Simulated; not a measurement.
# Sr2ZnReO6: one candidate structure

Where does Sr2ZnReO6 go from the start given, structure reported for this formula (I4/m, No. 87)?

Method: DFT PBE, scalar-relativistic, plane waves, PAW.

## (1) Starting point

The structure is tetragonal, space group I4/m (No. 87). The conventional cell has a = 5.579 Å, b = 5.579 Å, c = 8.005 Å, α = 90.00°, β = 90.00°, γ = 90.00°. Sr (site symmetry -4) is surrounded by 12 O at 2.63 to 3.01 Å. Zn (site symmetry 4/m) is surrounded by 6 O at 2.06 Å. Re (site symmetry 4/m) has 6 O at 1.92 to 1.95 Å in its first shell of neighbours. O (site symmetry 4) has 1 Re at 1.95 Å and 1 Zn at 2.06 Å and 4 Sr at 2.79 Å in its first shell of neighbours. O (site symmetry m) has 1 Re at 1.92 Å and 1 Zn at 2.06 Å and 2 Sr at 2.63 Å in its first shell of neighbours.

As a file:

```cif
data_structure
_symmetry_space_group_name_H-M 'I4/m'
_symmetry_Int_Tables_number 87
_cell_length_a 5.5785
_cell_length_b 5.5785
_cell_length_c 8.0053
_cell_angle_alpha 90.000
_cell_angle_beta 90.000
_cell_angle_gamma 90.000
_cell_volume 249.12
loop_
_atom_site_label
_atom_site_type_symbol
_atom_site_symmetry_multiplicity
_atom_site_Wyckoff_symbol
_atom_site_fract_x
_atom_site_fract_y
_atom_site_fract_z
_atom_site_occupancy
Sr1 Sr 4 d 0.00000 0.50000 0.25000 1
Zn1 Zn 2 a 0.00000 0.00000 0.00000 1
Re1 Re 2 b 0.50000 0.50000 0.00000 1
O1 O 4 e 0.00000 0.00000 0.25700 1
O2 O 8 h 0.29340 0.22380 0.00000 1
```

## (2) A first look at the start

File input.yaml:

```yaml
crystal:
  lattice:
    - [-2.78925, 2.78925, 4.00265]
    - [2.78925, -2.78925, 4.00265]
    - [2.78925, 2.78925, -4.00265]
  atoms:
    - { symbol: Sr, position: [0.75, 0.25, 0.5] }
    - { symbol: Sr, position: [0.25, 0.75, 0.5] }
    - { symbol: Zn, position: [0.0, 0.0, 0.0] }
    - { symbol: Re, position: [0.5, 0.5, 0.0], spin: 1.0 }
    - { symbol: O, position: [0.257, 0.257, 0.0] }
    - { symbol: O, position: [0.743, 0.743, 0.0] }
    - { symbol: O, position: [0.2238, 0.2934, 0.5172] }
    - { symbol: O, position: [0.2934, 0.7762, 0.0696] }
    - { symbol: O, position: [0.7762, 0.7066, 0.4828] }
    - { symbol: O, position: [0.7066, 0.2238, 0.9304] }
basis:
  ecutwfc: 420
kpoints:
  mp_grid: { grid: [4, 4, 4] }
hamiltonian:
  xc: pbe
scf:
  occupations: { method: gaussian, width: 0.1 }
  lower_state_search: "off"
output:
  forces: true
  stress: true
  eigenvalues: true
  populations: true
magnetization:
  spin_polarized: true
```

Started as:

```bash
dft run input.yaml --threads 1 --pin off --max-ram 2560MiB --backend cpu --events-out ev --progress --plain --runs-dir out
```

Output, cut to the lines that bear on the results:

```text
Warning: RAYON_NUM_THREADS=1 ignored (pool sized by the plan → 1); use --threads N
[...]
Pseudopotentials: kind: paw
Pseudopotential: Sr, paw, valence charge 10, recommended cutoff 420 eV (normal), Sr.paw
Pseudopotential: Zn, paw, valence charge 12, recommended cutoff 420 eV (normal), Zn.paw
Pseudopotential: Re, paw, valence charge 15, recommended cutoff 420 eV (normal), Re.paw
Pseudopotential: O, paw, valence charge 6, recommended cutoff 420 eV (normal), O.paw
Functional definition: PBE
[...]
Crystal: 10 atoms, lattice volume = 124.561 Å³
Basis set: ecut = 420 eV, 2429 PW (Γ), exchange–correlation on 80×80×80 points (8 copies of the dense FFT grid, shifted against one another)
Bands: 52, of which v1, the nominal top of the filled ones, is band 42 counted from 1 (41 counted from 0)
Symmetry: 8 space group operations
Space group: I4/m (ITA 87), of the structure as read, at distance tolerance 5.0e-5 Å
Magnetic group: BNS 87.75 (UNI 735), of the structure as read, at distance tolerance 5.0e-5 Å
k-points: 14 of 64
[...]
Starting moments: Σ|m| = 1 μB on 1 of 10 sites
[...]
SCF iter   1: F=—  HF=-24689.152686 eV  |F-HF|=—  |Δ(HF+E_count)|=         —  Δρ=4.00e-2 (↑4.00e-2 ↓3.69e-2)  dr2=8.62e0  dr2_m=1.44e-1  M=0.950 μB ∫|m|=0.976 μB  β_m=0.30  ethr=3.10e-3  ⟨swp⟩=8.5  Hψ=6753  notcnv=0  defer=2
[...]
SCF converged after 14 iterations
Magnetization: 0.9993 μB (41.9997 up, 41.0003 down)
Absolute magnetization: 1.0421 μB (∫|ρ↑−ρ↓|, with the PAW one-centre terms)
Spin contamination: 0.0053 ħ² per cell (⟨S²⟩ above its minimum at these occupations)
[...]
Free energy (F): -24686.850629 eV
[...]
E sigma→0 (E₀):  -24686.840535 eV
Entropy (-TS):   -0.020189 eV (-2.019 meV/atom)
Fermi energy:    11.846462 eV
[...]
--- Forces (eV/Å), atoms counted from 1 ---
  atom   1  Sr    -0.00000000     0.00000000     0.00000000
  atom   2  Sr    -0.00000000     0.00000000     0.00000000
  atom   3  Zn     0.00000000     0.00000000    -0.00000000
  atom   4  Re     0.00000000    -0.00000000     0.00000000
  atom   5  O      0.00000000    -0.00000000     0.57820580
  atom   6  O      0.00000000    -0.00000000    -0.57820580
  atom   7  O      0.34899689     0.23887542     0.00000000
  atom   8  O     -0.23887542     0.34899689    -0.00000000
[...]
--- Stress (GPa, compression-positive) ---
        2.659495      -0.000000       0.000000
        0.000000       2.659495       0.000000
        0.000000       0.000000       2.239385
  P = ⅓ Tr σ = 2.5195 GPa (25.195 kbar)
--- Band table (eV; the first three rows and the last of 28) ---
[...]
--- Löwdin populations: 10 sites ---
  site symbol       q [e]    m [muB]
     0     Sr      8.3101     0.0169
     1     Sr      8.3101     0.0169
     2     Zn     10.4971     0.0035
     3     Re     13.3044     0.7179
     4      O      6.9767     0.0379
     5      O      6.9767     0.0379
     6      O      6.9579     0.0319
     7      O      6.9579     0.0319
     8      O      6.9579     0.0319
     9      O      6.9579     0.0319
  spilling = 0.009557 (of n_electrons = 83.000000)
```

Run time: 21 s. Hardware: 1 thread of Arm Neoverse V1, shared host; peak memory 0.5 GiB.

Site by site:

| atom | moment in the atom's sphere (μB) | Löwdin electrons |
| --- | --- | --- |
| Sr1 | 0.01 | 8.31 |
| Sr2 | 0.01 | 8.31 |
| Zn3 | 0.01 | 10.50 |
| Re4 | 0.44 | 13.30 |
| O5 | 0.03 | 6.98 |
| O6 | 0.03 | 6.98 |
| O7 | 0.02 | 6.96 |
| O8 | 0.02 | 6.96 |
| O9 | 0.02 | 6.96 |
| O10 | 0.02 | 6.96 |

The Löwdin counts miss 0.79 of the 83 electrons, which the atomic orbitals do not span, so they are no charges.

Read-out: pressure 2.5 GPa, largest force 0.58 eV/Å, gap on this mesh none (metal). Stress or forces are large, so a loose relaxation on a coarse mesh comes first.

## (3) Coarse relaxation

Edit input.yaml of step 2 so:

```diff
@@ -9,3 +9,3 @@
     - { symbol: Zn, position: [0.0, 0.0, 0.0] }
-    - { symbol: Re, position: [0.5, 0.5, 0.0], spin: 1.0 }
+    - { symbol: Re, position: [0.5, 0.5, 0.0], spin: 0.48 }
     - { symbol: O, position: [0.257, 0.257, 0.0] }
@@ -32 +32,6 @@
   spin_polarized: true
+relax:
+  adjacent_minimum: "off"
+  f_tol: 0.04
+  max_steps: 70
+  cell: { stress_tol: 0.4 }
```

Started as:

```bash
dft run input.yaml --threads 1 --pin off --max-ram 2560MiB --backend cpu --events-out ev --progress --plain --runs-dir out
```

Output:

```text
Warning: RAYON_NUM_THREADS=1 ignored (pool sized by the plan → 1); use --threads N
Engine: dft, aarch64-unknown-linux-gnu
[... 6 set-up lines as earlier in the session ...]
  parameter kappa = 0.804
  parameter beta = 0.06672455060314922
  exchange = pbe_x(kappa = kappa, mu = beta*pi^2/3)
  correlation = pbe_c(beta = beta)
Crystal: 10 atoms, lattice volume = 124.561 Å³
Basis set: ecut = 420 eV, 2429 PW (Γ), exchange–correlation on 80×80×80 points (8 copies of the dense FFT grid, shifted against one another)
Bands: 52, of which v1, the nominal top of the filled ones, is band 42 counted from 1 (41 counted from 0)
[... 2 set-up lines as earlier in the session ...]
Magnetic group: BNS 87.75 (UNI 735), of the structure as read, at distance tolerance 5.0e-5 Å
k-points: 14 of 64
Non-local potential: Sr, projectors of the file, l = 0: 3, l = 1: 2, l = 2: 2
Non-local potential: Zn, projectors of the file, l = 0: 2, l = 1: 2, l = 2: 3, l = 3: 1
Non-local potential: Re, projectors of the file, l = 0: 3, l = 1: 2, l = 2: 2, l = 3: 1
Non-local potential: O, projectors of the file, l = 0: 2, l = 1: 2, l = 2: 1
PAW form: soft (Blöchl's): semilocal exchange-correlation on the pseudo side does not see the compensation charge
PAW one-centre angular grid: Sr, 110 points (default); XC on 64 Gauss nodes
PAW one-centre angular grid: Zn, 590 points (default); XC on 64 Gauss nodes
PAW one-centre angular grid: Re, 590 points (default); XC on 64 Gauss nodes
PAW one-centre angular grid: O, 110 points (default); XC on 64 Gauss nodes
Initial density: superposition of atomic densities (chi_scale 0.1, normalization cell, long waves kept (reshape's long-wave potential 0.00 eV rms))
Starting moments: Σ|m| = 0.48 μB on 1 of 10 sites
Initial wavefunctions: pseudopotential atomic-orbital guess
Functional: x = pbe(κ = 0.804, μ = 0.2195149727645171), c = pbe(β = 0.06672455060314922)
SCF iter   1: F=—  HF=-24689.159019 eV  |F-HF|=—  |Δ(HF+E_count)|=         —  Δρ=3.73e-2 (↑3.71e-2 ↓3.73e-2)  dr2=8.60e0  dr2_m=3.11e-2  M=0.618 μB ∫|m|=0.627 μB  β_m=0.30  ethr=3.10e-3  ⟨swp⟩=8.5  Hψ=6757  notcnv=0  defer=2
preconditioner: auto → Kerker (q_TF=auto, 2.550 Å⁻¹)  [metal: Δε(μ)=0.034 eV  Ē_g=13.533 eV  σ=0.100 eV  W_gap=0.19  n_scr=26 (ndim 8)  ℏωp=28.0 eV  f_vac=0.000  D(μ)=6.09/eV (n_scr^D=58)]
spin=Collinear: Kerker preconditioning applied to the charge; magnetization (m = ρ↑ − ρ↓) channel mixes plain (no charge-response kernel on spin).
SCF iter   2: F=—  HF=-24688.016036 eV  |F-HF|=—  |Δ(HF+E_count)|=    1.14e0  Δρ=2.58e-2 (↑2.43e-2 ↓2.58e-2)  dr2=4.23e0  dr2_m=1.88e-2  M=0.707 μB ∫|m|=0.717 μB  β_m=1.00  ethr=3.10e-3  ⟨swp⟩=2.6  Hψ=2552  notcnv=0  defer=85
SCF iter   3: F=—  HF=-24687.010651 eV  |F-HF|=—  |Δ(HF+E_count)|=    1.01e0  Δρ=9.35e-3 (↑9.35e-3 ↓8.50e-3)  dr2=5.57e-1  dr2_m=1.11e-2  M=0.918 μB ∫|m|=0.936 μB  β_m=1.00  ethr=3.10e-3  ⟨swp⟩=3.8  Hψ=2854  notcnv=0  defer=83
SCF iter   4: F=—  HF=-24686.896505 eV  |F-HF|=—  |Δ(HF+E_count)|=   1.14e-1  Δρ=5.36e-3 (↑5.36e-3 ↓5.23e-3)  dr2=1.40e-1  dr2_m=2.45e-3  M=0.989 μB ∫|m|=1.017 μB  β_m=1.00  ethr=6.71e-4  ⟨swp⟩=3.1  Hψ=2726  notcnv=0  defer=81
SCF iter   5: F=—  HF=-24686.859168 eV  |F-HF|=—  |Δ(HF+E_count)|=   3.73e-2  Δρ=4.36e-3 (↑4.36e-3 ↓4.16e-3)  dr2=7.35e-2  dr2_m=1.78e-4  M=0.998 μB ∫|m|=1.034 μB  β_m=0.30  ethr=1.68e-4  ⟨swp⟩=2.9  Hψ=2683  notcnv=0  defer=91
Mixer restart at iter 5: flushing history
spin-set hold released at iteration 5 (site moments contracting): the magnetisation degrees of freedom join the quasi-Newton model from the next iteration; the mixer history was flushed
SCF iter   6: F=—  HF=-24686.855205 eV  |F-HF|=—  |Δ(HF+E_count)|=   3.96e-3  Δρ=3.10e-3 (↑3.10e-3 ↓2.95e-3)  dr2=3.91e-2  dr2_m=1.15e-4  M=0.998 μB ∫|m|=1.035 μB  β_m=0.65  ethr=8.86e-5  ⟨swp⟩=1.4  Hψ=1568  notcnv=0  defer=87
SCF iter   7: F=—  HF=-24686.851869 eV  |F-HF|=—  |Δ(HF+E_count)|=   3.34e-3  Δρ=7.43e-4 (↑7.43e-4 ↓7.39e-4)  dr2=4.42e-3  dr2_m=4.81e-6  M=0.999 μB ∫|m|=1.039 μB  β_m=0.61  ethr=4.71e-5  ⟨swp⟩=2.3  Hψ=2121  notcnv=0  defer=87
SCF iter   8: F=—  HF=-24686.850999 eV  |F-HF|=—  |Δ(HF+E_count)|=   8.70e-4  Δρ=4.73e-4 (↑4.47e-4 ↓4.73e-4)  dr2=1.58e-3  dr2_m=1.27e-6  M=0.999 μB ∫|m|=1.039 μB  β_m=0.78  ethr=5.33e-6  ⟨swp⟩=2.0  Hψ=2008  notcnv=0  defer=87
SCF iter   9: F=—  HF=-24686.850742 eV  |F-HF|=—  |Δ(HF+E_count)|=   2.57e-4  Δρ=1.42e-4 (↑1.40e-4 ↓1.42e-4)  dr2=2.24e-4  dr2_m=1.83e-7  M=0.999 μB ∫|m|=1.039 μB  β_m=0.89  ethr=1.91e-6  ⟨swp⟩=2.4  Hψ=2283  notcnv=0  defer=87
SCF iter  10: F=—  HF=-24686.850672 eV  |F-HF|=—  |Δ(HF+E_count)|=   6.96e-5  Δρ=5.90e-5 (↑5.56e-5 ↓5.90e-5)  dr2=2.16e-5  dr2_m=6.53e-8  M=0.999 μB ∫|m|=1.039 μB  β_m=0.89  ethr=2.70e-7  ⟨swp⟩=2.0  Hψ=2157  notcnv=0  defer=87
SCF iter  11: F=—  HF=-24686.850630 eV  |F-HF|=—  |Δ(HF+E_count)|=   4.26e-5  Δρ=3.81e-5 (↑3.81e-5 ↓3.60e-5)  dr2=6.31e-6  dr2_m=1.11e-8  M=0.999 μB ∫|m|=1.039 μB  β_m=0.83  ethr=2.60e-8  ⟨swp⟩=2.0  Hψ=2231  notcnv=0  defer=87
SCF iter  12: F=—  HF=-24686.850629 eV  |F-HF|=—  |Δ(HF+E_count)|=   6.58e-7  Δρ=8.02e-6 (↑8.02e-6 ↓7.51e-6)  dr2=4.72e-7  dr2_m=1.73e-9  M=0.999 μB ∫|m|=1.039 μB  β_m=0.92  ethr=7.61e-9  ⟨swp⟩=2.0  Hψ=2050  notcnv=0  defer=87
iter 13 did not close the SCF: its close was put off until two iterations running show no level that it waits for move by more than its bar (scf_convergence_deferred on its scf_iter line)
SCF iter  13: F=-24686.850629 eV  HF=-24686.850629 eV  |F-HF|=1.51e-8  |Δ(HF+E_count)|=   7.50e-8  Δρ=2.65e-6 (↑2.65e-6 ↓2.62e-6)  dr2=4.71e-8  dr2_m=6.75e-11  M=0.999 μB ∫|m|=1.039 μB  β_m=0.96  ethr=1.20e-10  ⟨swp⟩=12.8  Hψ=7463  notcnv=0
iter 14 did not close the SCF: its close was put off until two iterations running show no level that it waits for move by more than its bar (scf_convergence_deferred on its scf_iter line)
SCF iter  14: F=-24686.850629 eV  HF=-24686.850629 eV  |F-HF|=7.33e-9  |Δ(HF+E_count)|=   2.99e-8  Δρ=1.69e-6 (↑1.69e-6 ↓1.57e-6)  dr2=1.21e-8  dr2_m=1.07e-10  M=0.999 μB ∫|m|=1.039 μB  β_m=0.89  ethr=5.68e-11  ⟨swp⟩=2.0  Hψ=4854  notcnv=0
SCF iter  15: F=-24686.850629 eV  HF=-24686.850629 eV  |F-HF|=3.67e-9  |Δ(HF+E_count)|=  8.95e-10  Δρ=1.12e-6 (↑1.12e-6 ↓1.08e-6)  dr2=4.83e-9  dr2_m=2.29e-11  M=0.999 μB ∫|m|=1.039 μB  ethr=1.46e-11  ⟨swp⟩=1.6  Hψ=3965  notcnv=0
SCF 1 converged in 15 iterations: F = -24686.850629 eV  dr2 = 4.83e-9
relax step   1: F+E_penalty+E_count = -24686.85062927 eV  Δ(F+E_penalty+E_count) = +0.000e0 eV  max|allowed force component| = 5.782e-1 eV/Å  Δτ_max = 0.0000 Å  P = +2.519 GPa  Ω = 124.561 Å³  (15 SCF iters, dr2 threshold 1.00e-7 eV, accepted)
[... 19 lines left out ...]
relax step   2: F+E_penalty+E_count = -24686.89180980 eV  Δ(F+E_penalty+E_count) = -4.118e-2 eV  max|allowed force component| = 2.436e-1 eV/Å  Δτ_max = 0.0158 Å  P = +0.457 GPa  Ω = 126.768 Å³  energy of the carried Pulay correction = -8.705e-3 eV  (8 SCF iters, dr2 threshold 1.00e-6 eV, accepted)
[... 13 lines left out ...]
relax step   3: F+E_penalty+E_count = -24686.90093538 eV  Δ(F+E_penalty+E_count) = -9.126e-3 eV  max|allowed force component| = 6.435e-2 eV/Å  Δτ_max = 0.0244 Å  P = +0.094 GPa  Ω = 127.468 Å³  energy of the carried Pulay correction = -1.143e-2 eV  (7 SCF iters, dr2 threshold 1.00e-6 eV, accepted)
[... 16 lines left out ...]
relax step   4: F+E_penalty+E_count = -24686.90466343 eV  Δ(F+E_penalty+E_count) = -3.728e-3 eV  max|allowed force component| = 6.819e-2 eV/Å  Δτ_max = 0.0436 Å  P = -0.340 GPa  Ω = 127.548 Å³  energy of the carried Pulay correction = -1.174e-2 eV  (9 SCF iters, dr2 threshold 2.59e-7 eV, accepted)
[... 14 lines left out ...]
relax step   5: F+E_penalty+E_count = -24686.90592214 eV  Δ(F+E_penalty+E_count) = -1.259e-3 eV  max|allowed force component| = 1.719e-3 eV/Å  Δτ_max = 0.0053 Å  P = +0.011 GPa  Ω = 127.395 Å³  energy of the carried Pulay correction = -1.115e-2 eV  (7 SCF iters, dr2 threshold 4.13e-7 eV, accepted)
[... 11 lines left out ...]
relax step   6: F+E_penalty+E_count = -24686.91851095 eV  Δ(F+E_penalty+E_count) = -1.259e-2 eV  max|allowed force component| = 1.961e-3 eV/Å  Δτ_max = 0.0000 Å  P = +0.167 GPa  Ω = 127.395 Å³  stress off target by 2.19e-1 GPa  SCF on the basis re-selected at this cell (its energy is not comparable with the rows above)  (6 SCF iters)
basis re-selected at this cell: Δ(F+E_penalty+E_count) = -1.259e-2 eV, ΔP = +0.156 GPa vs the last step (what re-selecting the basis moved, of the pressure what is left beyond the Pulay correction that the steps carried, after the strain that the cell walked since its last selection, with what the two solves' SCF thresholds leave and, on support functions, any second-order correction that the steps lacked; it is no measure of the basis error at this ecutwfc). This SCF's stress stands 2.19e-1 GPa from its target on what of the cell is left free (relax.cell.stress_tol is 4.00e-1 GPa) and its largest allowed force component is 1.96e-3 eV/Å (relax.f_tol is 4.00e-2 eV/Å): within both
SCF converged after 6 iterations
Magnetization: 0.9996 μB (41.9998 up, 41.0002 down)
Absolute magnetization: 1.0420 μB (∫|ρ↑−ρ↓|, with the PAW one-centre terms)
Spin contamination: 0.0052 ħ² per cell (⟨S²⟩ above its minimum at these occupations)
Per-site moments (μB) at R_I (Å): [(0.0057801862065816135, 1.0743468037131125), (0.0057801862065815866, 1.074346803713112), (0.00615364875067063, 0.8669959671956606), (0.4372951207829152, 0.7940916379798423), (0.025915167886467944, 0.7994626716652558), (0.025915167886468016, 0.7994626716652558), (0.020642361752586293, 0.7940916379798423), (0.02064236175258641, 0.7940916379798423), (0.020642361752586325, 0.7940916379798423), (0.020642361752586404, 0.7940916379798423)]
Free energy (F): -24686.918511 eV
Harris-Foulkes:  -24686.918511 eV  (|F-HF|=5.82e-11)
Internal energy: -24686.897196 eV  (E = F + TS)
E sigma→0 (E₀):  -24686.907853 eV
Entropy (-TS):   -0.021315 eV (-2.132 meV/atom)
Fermi energy:    11.548489 eV
--- Per-component energies (eV) ---
  E_band       = -280.215275
  E_kinetic    = 2211.997328
  E_local      = -6137.704420  (includes V_loc(G=0)·N_el)
  E_nonlocal   = 1359.513343
  E_hartree    = 2188.190617
  E_xc         = -1330.707802
  E_vxc        = -1245.328358  (∫ρ·V_xc dr)
  E_paw        = -16829.512141  (= ΣΔE_a)
  E_vpaw       = -845.089455  (= ΣTr[D̂ρ^β])
  E_aug_tail   = 0.014188  (compensation charges beyond the density's cutoff)
  E_ewald      = -6148.688309
  E_smearing   = -0.021315  (= −TS)
  E_closure    = 0.000000  (closes the sum)
  Σ components = -24686.918511   (vs F -24686.918511, Δ=0.00e0)
--- Forces (eV/Å), atoms counted from 1 ---
  atom   1  Sr     0.00000000     0.00000000     0.00000000
  atom   2  Sr     0.00000000     0.00000000     0.00000000
  atom   3  Zn     0.00000000    -0.00000000     0.00000000
  atom   4  Re    -0.00000000    -0.00000000     0.00000000
  atom   5  O      0.00000000    -0.00000000    -0.00196068
  atom   6  O      0.00000000     0.00000000     0.00196068
  atom   7  O     -0.00106501     0.00013739     0.00000000
  atom   8  O     -0.00013739    -0.00106501     0.00000000
  atom   9  O      0.00106501    -0.00013739     0.00000000
  atom  10  O      0.00013739     0.00106501     0.00000000
  max |Σ_I F_I| component: 2.08e-17 eV/Å
--- Stress (GPa, compression-positive) ---
        0.140102       0.000000       0.000000
       -0.000000       0.140102       0.000000
        0.000000      -0.000000       0.219467
  P = ⅓ Tr σ = 0.1666 GPa (1.666 kbar)
--- Band table (eV; the first three rows and the last of 28) ---
  k-point 0 ↑: bands = ["-71.4363", "-33.3621", "-33.3621", "-33.3288", "-23.3220", "-23.2743", "-8.4105", "-7.6954", "-7.4135", "-7.0535", "-7.0535", "-6.9550", "-5.5658", "-5.5658", "-5.3165", "-5.2371", "-5.2371", "-5.2069", "3.2632", "3.6455", "3.7094", "4.4657", "4.5409", "4.5409", "5.6046", "5.6046", "5.6241", "6.1017", "6.1326", "6.1326", "6.6788", "6.7170", "7.9803", "8.1354", "8.1354", "8.5975", "8.6391", "8.6391", "8.7088", "9.0475", "9.0475", "11.4220", "11.4220", "11.5672", "14.2665", "14.7260", "15.6983", "16.0857", "16.1352", "16.1352", "17.0293", "17.2335"]
[... 3 lines left out ...]
--- Relaxed structure (5 steps of the walk, 5 accepted, 1 SCFs on fresh bases) ---
  F+E_penalty+E_count = -24686.91851095 eV   max|allowed force component| = 1.961e-3 eV/Å   (the final SCF, on the basis selected at the relaxed cell)
  cell:  # Å, volume = 127.3948 Å³
    - [-2.8047550590505645, 2.8047550590505645, 4.048572694501848]
    - [2.8047550590505645, -2.8047550590505645, 4.048572694501848]
    - [2.8047550590505645, 2.8047550590505645, -4.048572694501848]
  atoms:
    - { symbol: Sr, position: [0.75, 0.24999999999999997, 0.49999999999999994] }
    - { symbol: Sr, position: [0.24999999999999997, 0.75, 0.49999999999999994] }
    - { symbol: Zn, position: [2.166968728188624e-20, 6.83145777356857e-20, 4.6644890453799476e-20] }
    - { symbol: Re, position: [0.5, 0.5, 4.6644890453799464e-20] }
    - { symbol: O, position: [0.26064511230326626, 0.26064511230326626, 4.664489045379969e-20] }
    - { symbol: O, position: [0.7393548876967337, 0.7393548876967337, 4.664489045379965e-20] }
    - { symbol: O, position: [0.21757415516483494, 0.3050435260609755, 0.5226176812258104] }
    - { symbol: O, position: [0.3050435260609755, 0.7824258448351651, 0.08746937089614065] }
    - { symbol: O, position: [0.7824258448351652, 0.6949564739390246, 0.4773823187741896] }
    - { symbol: O, position: [0.6949564739390245, 0.2175741551648349, 0.9125306291038594] }
--- Löwdin populations: 10 sites ---
  site symbol       q [e]    m [muB]
     0     Sr      8.3128     0.0177
     1     Sr      8.3128     0.0177
     2     Zn     10.5146     0.0028
     3     Re     13.2898     0.7162
     4      O      6.9715     0.0390
     5      O      6.9715     0.0390
     6      O      6.9580     0.0314
     7      O      6.9580     0.0314
     8      O      6.9580     0.0314
     9      O      6.9580     0.0314
  spilling = 0.009579 (of n_electrons = 83.000000)
```

Wall time 93 s (1 thread of Arm Neoverse V1, shared host); peak memory 0.52 GiB.

The steps of the relaxation:

| step | energy from step 1 (eV/cell) | largest force component (eV/Å) | pressure (GPa) | volume (Å³) |
| --- | --- | --- | --- | --- |
| 1 | 0.0000 | 0.5782 | 2.52 | 124.56 |
| 2 | -0.0412 | 0.2436 | 0.46 | 126.77 |
| 3 | -0.0503 | 0.0644 | 0.09 | 127.47 |
| 4 | -0.0540 | 0.0682 | -0.34 | 127.55 |
| 5 | -0.0553 | 0.0017 | 0.01 | 127.39 |
| 6 | -0.0679 | 0.0020 | 0.17 | 127.39 |

Step 1 is the start. Step 6 repeats the geometry before it on a plane-wave basis chosen anew for that cell, so its energy need not be comparable with the rows above.

Lengths and angles in the start's conventional setting:

|  | before | after | change |
| --- | --- | --- | --- |
| a (Å) | 5.579 | 5.610 | +0.6 % |
| b (Å) | 5.579 | 5.610 | +0.6 % |
| c (Å) | 8.005 | 8.097 | +1.1 % |
| volume (Å³/atom) | 12.46 | 12.74 | +2.3 % |
| shortest distance (Å) | 1.924 | 1.925 | 0.0 % |
| space group (0.01 Å) | I4/m | I4/m | same |

The run keeps the 8 symmetry operations of the start, so it could not have lowered the symmetry.

Site by site:

| atom | moment in the atom's sphere (μB) | Löwdin electrons |
| --- | --- | --- |
| Sr1 | 0.01 | 8.31 |
| Sr2 | 0.01 | 8.31 |
| Zn3 | 0.01 | 10.51 |
| Re4 | 0.44 | 13.29 |
| O5 | 0.03 | 6.97 |
| O6 | 0.03 | 6.97 |
| O7 | 0.02 | 6.96 |
| O8 | 0.02 | 6.96 |
| O9 | 0.02 | 6.96 |
| O10 | 0.02 | 6.96 |

The Löwdin counts miss 0.80 of the 83 electrons, which the atomic orbitals do not span, so they are no charges.

(Part 1 of 2 ends here.)
